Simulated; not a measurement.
# AsH (triplet): r2SCAN, PBE0, B3LYP over a scan of the distance As1–H2, aug-cc-pVDZ, part 2 of 3

Gaussian basis; aug-cc-pVDZ, all electrons in the functionals.

## (13) PBE0, 1.223 Å

in.yaml reads:

```yaml
crystal:
  periodic: [false, false, false]
  atoms:
    - {symbol: As, position_ang: [0.000000, 0.000000, 0.000000]}
    - {symbol: H, position_ang: [0.000000, 0.000000, 1.223000]}
basis:
  gaussian: {orbitals: aug-cc-pVDZ}
magnetization: {spin_polarized: true, initial_magnetization: 2}
hamiltonian: {xc: {name: PBE0}}
output: {orbitals: {seedname: orbitals}}
```

Run with:

```console
> dft run in.yaml --threads 1 --pin off --events-out ev --progress --plain --max-ram 2393MiB
```

Output, shortened:

```text
Functional definition: PBE0
  name "PBE0"
  cite "Adamo & Barone, J. Chem. Phys. 110, 6158 (1999) doi:10.1063/1.478522"
  cite "Perdew, Burke & Ernzerhof, Phys. Rev. Lett. 77, 3865 (1996) doi:10.1103/PhysRevLett.77.3865"
  parent pbe
[...]
511 factors; integrals over basis functions are off by at most 2.3e-4 eV
[...]
mean field -60846.50143544 eV, -2236.0676845124 hartree, gradient 1.3e-5 eV, S^2 2.005366; 0 other end points of the search recorded, 0 dependent functions left out
reference -60846.50147781 eV, -2236.0676860695 hartree; 18, 16 occupied and 27, 29 virtual orbitals, 511 factors
Total energy: -60846.50147781 eV, -2236.0676860695 hartree
```

Wall time 0.6 s (1 thread of Intel Xeon 6975P-C, shared host).

From the report: ⟨S²⟩ of the determinant 2.005 (pure triplet: 2.00).

## (14) PBE0, 1.352 Å

in.yaml reads:

```yaml
crystal:
  periodic: [false, false, false]
  atoms:
    - {symbol: As, position_ang: [0.000000, 0.000000, 0.000000]}
    - {symbol: H, position_ang: [0.000000, 0.000000, 1.352000]}
basis:
  gaussian: {orbitals: aug-cc-pVDZ}
magnetization: {spin_polarized: true, initial_magnetization: 2}
hamiltonian: {xc: {name: PBE0}}
output: {forces: true, orbitals: {seedname: orbitals}}
```

Launched as before.

Output, shortened:

```text
Functional definition: PBE0
  name "PBE0"
  cite "Adamo & Barone, J. Chem. Phys. 110, 6158 (1999) doi:10.1063/1.478522"
  cite "Perdew, Burke & Ernzerhof, Phys. Rev. Lett. 77, 3865 (1996) doi:10.1103/PhysRevLett.77.3865"
  parent pbe
[...]
511 factors; integrals over basis functions are off by at most 4.2e-4 eV
[...]
mean field -60847.53217319 eV, -2236.1055634262 hartree, gradient 1.9e-5 eV, S^2 2.005441; 0 other end points of the search recorded, 0 dependent functions left out
[...]
reference -60847.53221625 eV, -2236.1055650084 hartree; 18, 16 occupied and 27, 29 virtual orbitals, 511 factors
Total energy: -60847.53221625 eV, -2236.1055650084 hartree
Atom 0 at     0.000000     0.000000     0.000000 Å, force     0.000000    -0.000000    -4.959606 eV/Å
Atom 1 at     0.000000     0.000000     1.352000 Å, force     0.000000     0.000000     4.959606 eV/Å
Dipole moment:    -0.000000    -0.000000     0.107596 e Å
```

Wall time 0.75 s (1 thread of Intel Xeon 6975P-C, shared host).

From the report: ⟨S²⟩ of the determinant 2.005 (pure triplet: 2.00).

## (15) PBE0, 1.531 Å

Changes to in.yaml since step 14:

```diff
@@ -4,3 +4,3 @@
     - {symbol: As, position_ang: [0.000000, 0.000000, 0.000000]}
-    - {symbol: H, position_ang: [0.000000, 0.000000, 1.352000]}
+    - {symbol: H, position_ang: [0.000000, 0.000000, 1.531400]}
 basis:
```

Same command.

Output, shortened:

```text
Functional definition: PBE0
  name "PBE0"
  cite "Adamo & Barone, J. Chem. Phys. 110, 6158 (1999) doi:10.1063/1.478522"
  cite "Perdew, Burke & Ernzerhof, Phys. Rev. Lett. 77, 3865 (1996) doi:10.1103/PhysRevLett.77.3865"
  parent pbe
[...]
509 factors; integrals over basis functions are off by at most 1.1e-3 eV
[...]
mean field -60847.92992336 eV, -2236.1201804754 hartree, gradient 1.1e-5 eV, S^2 2.005921; 0 other end points of the search recorded, 0 dependent functions left out
[...]
reference -60847.92996854 eV, -2236.1201821356 hartree; 18, 16 occupied and 27, 29 virtual orbitals, 509 factors
Total energy: -60847.92996854 eV, -2236.1201821356 hartree
Atom 0 at     0.000000     0.000000     0.000000 Å, force    -0.000000    -0.000000    -0.098421 eV/Å
Atom 1 at     0.000000     0.000000     1.531400 Å, force     0.000000     0.000000     0.098421 eV/Å
Dipole moment:     0.000000     0.000000     0.047442 e Å
```

It took 0.75 s on 1 thread of Intel Xeon 6975P-C, shared host.

From the report: ⟨S²⟩ of the determinant 2.006 (pure triplet: 2.00).

## (16) PBE0, 1.682 Å

Changes to in.yaml since step 15:

```diff
@@ -4,3 +4,3 @@
     - {symbol: As, position_ang: [0.000000, 0.000000, 0.000000]}
-    - {symbol: H, position_ang: [0.000000, 0.000000, 1.531400]}
+    - {symbol: H, position_ang: [0.000000, 0.000000, 1.682000]}
 basis:
```

The command is unchanged.

Output, shortened:

```text
Functional definition: PBE0
  name "PBE0"
  cite "Adamo & Barone, J. Chem. Phys. 110, 6158 (1999) doi:10.1063/1.478522"
  cite "Perdew, Burke & Ernzerhof, Phys. Rev. Lett. 77, 3865 (1996) doi:10.1103/PhysRevLett.77.3865"
  parent pbe
[...]
509 factors; integrals over basis functions are off by at most 1.1e-3 eV
[...]
mean field -60847.78246088 eV, -2236.1147613290 hartree, gradient 7.1e-5 eV, S^2 2.007276; 0 other end points of the search recorded, 0 dependent functions left out
[...]
reference -60847.78250702 eV, -2236.1147630248 hartree; 18, 16 occupied and 27, 29 virtual orbitals, 509 factors
Total energy: -60847.78250702 eV, -2236.1147630248 hartree
Atom 0 at     0.000000     0.000000     0.000000 Å, force    -0.000000    -0.000000     1.828576 eV/Å
Atom 1 at     0.000000     0.000000     1.682000 Å, force     0.000000     0.000000    -1.828576 eV/Å
Dipole moment:     0.000000    -0.000000    -0.005091 e Å
```

Run time: 0.78 s. Hardware: 1 thread of Intel Xeon 6975P-C, shared host.

From the report: ⟨S²⟩ of the determinant 2.007 (pure triplet: 2.00).

From 1.531 Å: +14.2 kJ/mol.

## (17) PBE0, 1.888 Å

Changes to in.yaml since step 16:

```diff
@@ -4,3 +4,3 @@
     - {symbol: As, position_ang: [0.000000, 0.000000, 0.000000]}
-    - {symbol: H, position_ang: [0.000000, 0.000000, 1.682000]}
+    - {symbol: H, position_ang: [0.000000, 0.000000, 1.888000]}
 basis:
```

Launched as before.

Output, shortened:

```text
Functional definition: PBE0
  name "PBE0"
  cite "Adamo & Barone, J. Chem. Phys. 110, 6158 (1999) doi:10.1063/1.478522"
  cite "Perdew, Burke & Ernzerhof, Phys. Rev. Lett. 77, 3865 (1996) doi:10.1103/PhysRevLett.77.3865"
  parent pbe
[...]
509 factors; integrals over basis functions are off by at most 1.2e-3 eV
[...]
mean field -60847.27550938 eV, -2236.0961312052 hartree, gradient 1.2e-5 eV, S^2 2.013888; 0 other end points of the search recorded, 0 dependent functions left out
[...]
reference -60847.27555582 eV, -2236.0961329117 hartree; 18, 16 occupied and 27, 29 virtual orbitals, 509 factors
Total energy: -60847.27555582 eV, -2236.0961329117 hartree
Atom 0 at     0.000000     0.000000     0.000000 Å, force    -0.000000    -0.000000     2.878127 eV/Å
Atom 1 at     0.000000     0.000000     1.888000 Å, force     0.000000     0.000000    -2.878127 eV/Å
Dipole moment:     0.000000    -0.000000    -0.077119 e Å
```

Run time: 0.81 s. Hardware: 1 thread of Intel Xeon 6975P-C, shared host.

From the report: ⟨S²⟩ of the determinant 2.014 (pure triplet: 2.00).

From 1.531 Å: +63.1 kJ/mol.

## (18) PBE0, 2.122 Å

in.yaml reads:

```yaml
crystal:
  periodic: [false, false, false]
  atoms:
    - {symbol: As, position_ang: [0.000000, 0.000000, 0.000000]}
    - {symbol: H, position_ang: [0.000000, 0.000000, 2.122000]}
basis:
  gaussian: {orbitals: aug-cc-pVDZ}
magnetization: {spin_polarized: true, initial_magnetization: 2}
hamiltonian: {xc: {name: PBE0}}
output: {orbitals: {seedname: orbitals}}
```

The command is unchanged.

Output, shortened:

```text
Functional definition: PBE0
  name "PBE0"
  cite "Adamo & Barone, J. Chem. Phys. 110, 6158 (1999) doi:10.1063/1.478522"
  cite "Perdew, Burke & Ernzerhof, Phys. Rev. Lett. 77, 3865 (1996) doi:10.1103/PhysRevLett.77.3865"
  parent pbe
[...]
509 factors; integrals over basis functions are off by at most 1.1e-3 eV
[...]
mean field -60846.57586437 eV, -2236.0704197253 hartree, gradient 8.8e-6 eV, S^2 2.055170; 2 other end points of the search recorded, 0 dependent functions left out
reference -60846.57591081 eV, -2236.0704214319 hartree; 18, 16 occupied and 27, 29 virtual orbitals, 509 factors
Total energy: -60846.57591081 eV, -2236.0704214319 hartree
```

Wall time 0.75 s (1 thread of Intel Xeon 6975P-C, shared host).

From the report: ⟨S²⟩ of the determinant 2.055 (pure triplet: 2.00).

From 1.531 Å: +130.6 kJ/mol.

## (19) PBE0, 2.501 Å

Changes to in.yaml since step 18:

```diff
@@ -4,3 +4,3 @@
     - {symbol: As, position_ang: [0.000000, 0.000000, 0.000000]}
-    - {symbol: H, position_ang: [0.000000, 0.000000, 2.122000]}
+    - {symbol: H, position_ang: [0.000000, 0.000000, 2.501000]}
 basis:
```

Launched as before.

Output, shortened:

```text
Functional definition: PBE0
  name "PBE0"
  cite "Adamo & Barone, J. Chem. Phys. 110, 6158 (1999) doi:10.1063/1.478522"
  cite "Perdew, Burke & Ernzerhof, Phys. Rev. Lett. 77, 3865 (1996) doi:10.1103/PhysRevLett.77.3865"
  parent pbe
[...]
509 factors; integrals over basis functions are off by at most 7.9e-4 eV
[...]
mean field -60845.68376641 eV, -2236.0376357298 hartree, gradient 8.3e-5 eV, S^2 2.472747; 1 other end points of the search recorded, 0 dependent functions left out
reference -60845.68381514 eV, -2236.0376375206 hartree; 18, 16 occupied and 27, 29 virtual orbitals, 509 factors
Total energy: -60845.68381514 eV, -2236.0376375206 hartree
```

Run time: 1.4 s. Hardware: 1 thread of Intel Xeon 6975P-C, shared host.

From the report: ⟨S²⟩ of the determinant 2.473 (pure triplet: 2.00).

From 1.531 Å: +216.7 kJ/mol.

## (20) PBE0, 2.854 Å

Changes to in.yaml since step 19:

```diff
@@ -4,3 +4,3 @@
     - {symbol: As, position_ang: [0.000000, 0.000000, 0.000000]}
-    - {symbol: H, position_ang: [0.000000, 0.000000, 2.501000]}
+    - {symbol: H, position_ang: [0.000000, 0.000000, 2.854000]}
 basis:
```

The command is unchanged.

Output, shortened:

```text
Functional definition: PBE0
  name "PBE0"
  cite "Adamo & Barone, J. Chem. Phys. 110, 6158 (1999) doi:10.1063/1.478522"
  cite "Perdew, Burke & Ernzerhof, Phys. Rev. Lett. 77, 3865 (1996) doi:10.1103/PhysRevLett.77.3865"
  parent pbe
[...]
509 factors; integrals over basis functions are off by at most 7.5e-4 eV
[...]
mean field -60845.31188622 eV, -2236.0239693849 hartree, gradient 3.0e-5 eV, S^2 2.792950; 1 other end points of the search recorded, 0 dependent functions left out
reference -60845.31193710 eV, -2236.0239712548 hartree; 18, 16 occupied and 27, 29 virtual orbitals, 509 factors
Total energy: -60845.31193710 eV, -2236.0239712548 hartree
```

It took 0.84 s on 1 thread of Intel Xeon 6975P-C, shared host.

From the report: ⟨S²⟩ of the determinant 2.793 (pure triplet: 2.00). The determinant is far from a pure spin state, so its energy mixes those of several spin states (harmless only where they are near-degenerate, as at dissociation).

From 1.531 Å: +252.6 kJ/mol.

## (21) PBE0, 3.439 Å

in.yaml reads:

```yaml
crystal:
  periodic: [false, false, false]
  atoms:
    - {symbol: As, position_ang: [0.000000, 0.000000, 0.000000]}
    - {symbol: H, position_ang: [0.000000, 0.000000, 3.439000]}
basis:
  gaussian: {orbitals: aug-cc-pVDZ}
magnetization: {spin_polarized: true, initial_magnetization: 2}
hamiltonian: {xc: {name: PBE0}}
output: {forces: true, orbitals: {seedname: orbitals}}
```

Launched as before.

Output, shortened:

```text
Functional definition: PBE0
  name "PBE0"
  cite "Adamo & Barone, J. Chem. Phys. 110, 6158 (1999) doi:10.1063/1.478522"
  cite "Perdew, Burke & Ernzerhof, Phys. Rev. Lett. 77, 3865 (1996) doi:10.1103/PhysRevLett.77.3865"
  parent pbe
[...]
509 factors; integrals over basis functions are off by at most 9.1e-4 eV
[...]
mean field -60845.12539539 eV, -2236.0171159733 hartree, gradient 7.5e-6 eV, S^2 2.961806; 3 other end points of the search recorded, 0 dependent functions left out
[...]
reference -60845.12545006 eV, -2236.0171179825 hartree; 18, 16 occupied and 27, 29 virtual orbitals, 509 factors
Total energy: -60845.12545006 eV, -2236.0171179825 hartree
Atom 0 at     0.000000     0.000000     0.000000 Å, force    -0.000000     0.000000     0.131072 eV/Å
Atom 1 at     0.000000     0.000000     3.439000 Å, force     0.000000    -0.000000    -0.131072 eV/Å
Dipole moment:    -0.000000    -0.000000    -0.013983 e Å
```

It took 2.6 s on 1 thread of Intel Xeon 6975P-C, shared host.

From the report: ⟨S²⟩ of the determinant 2.962 (pure triplet: 2.00). The determinant is far from a pure spin state, so its energy mixes those of several spin states (harmless only where they are near-degenerate, as at dissociation).

From 1.531 Å: +270.6 kJ/mol.

## (22) PBE0, 4.148 Å

Changes to in.yaml since step 21:

```diff
@@ -4,3 +4,3 @@
     - {symbol: As, position_ang: [0.000000, 0.000000, 0.000000]}
-    - {symbol: H, position_ang: [0.000000, 0.000000, 3.439000]}
+    - {symbol: H, position_ang: [0.000000, 0.000000, 4.148000]}
 basis:
```

Launched as before.

Output, shortened:

```text
Functional definition: PBE0
  name "PBE0"
  cite "Adamo & Barone, J. Chem. Phys. 110, 6158 (1999) doi:10.1063/1.478522"
  cite "Perdew, Burke & Ernzerhof, Phys. Rev. Lett. 77, 3865 (1996) doi:10.1103/PhysRevLett.77.3865"
  parent pbe
[...]
509 factors; integrals over basis functions are off by at most 7.3e-4 eV
[...]
mean field -60845.08280048 eV, -2236.0155506392 hartree, gradient 7.5e-6 eV, S^2 2.995327; 0 other end points of the search recorded, 0 dependent functions left out
[...]
reference -60845.08285988 eV, -2236.0155528222 hartree; 18, 16 occupied and 27, 29 virtual orbitals, 509 factors
Total energy: -60845.08285988 eV, -2236.0155528222 hartree
Atom 0 at     0.000000     0.000000     0.000000 Å, force     0.000000    -0.000000     0.021087 eV/Å
Atom 1 at     0.000000     0.000000     4.148000 Å, force     0.000000    -0.000000    -0.021087 eV/Å
Dipole moment:    -0.000000     0.000000    -0.001374 e Å
```

Wall time 0.87 s (1 thread of Intel Xeon 6975P-C, shared host).

From the report: ⟨S²⟩ of the determinant 2.995 (pure triplet: 2.00). The determinant is far from a pure spin state, so its energy mixes those of several spin states (harmless only where they are near-degenerate, as at dissociation).

From 1.531 Å: +274.7 kJ/mol.

## (23) PBE0, 5.166 Å

in.yaml reads:

```yaml
crystal:
  periodic: [false, false, false]
  atoms:
    - {symbol: As, position_ang: [0.000000, 0.000000, 0.000000]}
    - {symbol: H, position_ang: [0.000000, 0.000000, 5.166000]}
basis:
  gaussian: {orbitals: aug-cc-pVDZ}
magnetization: {spin_polarized: true, initial_magnetization: 2}
hamiltonian: {xc: {name: PBE0}}
output: {orbitals: {seedname: orbitals}}
```

The command is unchanged.

Output, shortened:

```text
Functional definition: PBE0
  name "PBE0"
  cite "Adamo & Barone, J. Chem. Phys. 110, 6158 (1999) doi:10.1063/1.478522"
  cite "Perdew, Burke & Ernzerhof, Phys. Rev. Lett. 77, 3865 (1996) doi:10.1103/PhysRevLett.77.3865"
  parent pbe
[...]
509 factors; integrals over basis functions are off by at most 3.7e-4 eV
[...]
mean field -60845.07508312 eV, -2236.0152670316 hartree, gradient 2.7e-5 eV, S^2 3.000180; 0 other end points of the search recorded, 0 dependent functions left out
reference -60845.07514870 eV, -2236.0152694415 hartree; 18, 16 occupied and 27, 29 virtual orbitals, 509 factors
Total energy: -60845.07514870 eV, -2236.0152694415 hartree
```

It took 0.99 s on 1 thread of Intel Xeon 6975P-C, shared host.

From the report: ⟨S²⟩ of the determinant 3.000 (pure triplet: 2.00). The determinant is far from a pure spin state, so its energy mixes those of several spin states (harmless only where they are near-degenerate, as at dissociation).

From 1.531 Å: +275.4 kJ/mol.

## (24) B3LYP, 1.223 Å

in.yaml reads:

```yaml
crystal:
  periodic: [false, false, false]
  atoms:
    - {symbol: As, position_ang: [0.000000, 0.000000, 0.000000]}
    - {symbol: H, position_ang: [0.000000, 0.000000, 1.223000]}
basis:
  gaussian: {orbitals: aug-cc-pVDZ}
magnetization: {spin_polarized: true, initial_magnetization: 2}
hamiltonian: {xc: {name: B3LYP}}
```

Same command.

Output, shortened:

```text
Functional definition: B3LYP
  name "B3LYP"
  cite "Stephens, Devlin, Chabalowski & Frisch, J. Phys. Chem. 98, 11623 (1994) doi:10.1021/j100096a001"
  cite "Becke, Phys. Rev. A 38, 3098 (1988) doi:10.1103/PhysRevA.38.3098"
  cite "Lee, Yang & Parr, Phys. Rev. B 37, 785 (1988) doi:10.1103/PhysRevB.37.785"
  cite "Vosko, Wilk & Nusair, Can. J. Phys. 58, 1200 (1980) doi:10.1139/p80-159"
[...]
511 factors; integrals over basis functions are off by at most 2.3e-4 eV
[...]
mean field -60855.07704716 eV, -2236.3828324305 hartree, gradient 6.7e-5 eV, S^2 2.003369; 0 other end points of the search recorded, 0 dependent functions left out
reference -60855.07725179 eV, -2236.3828399503 hartree; 18, 16 occupied and 27, 29 virtual orbitals, 511 factors
Total energy: -60855.07725179 eV, -2236.3828399503 hartree
```

It took 0.63 s on 1 thread of Intel Xeon 6975P-C, shared host.

From the report: ⟨S²⟩ of the determinant 2.003 (pure triplet: 2.00).

[end of part 2 of 3]
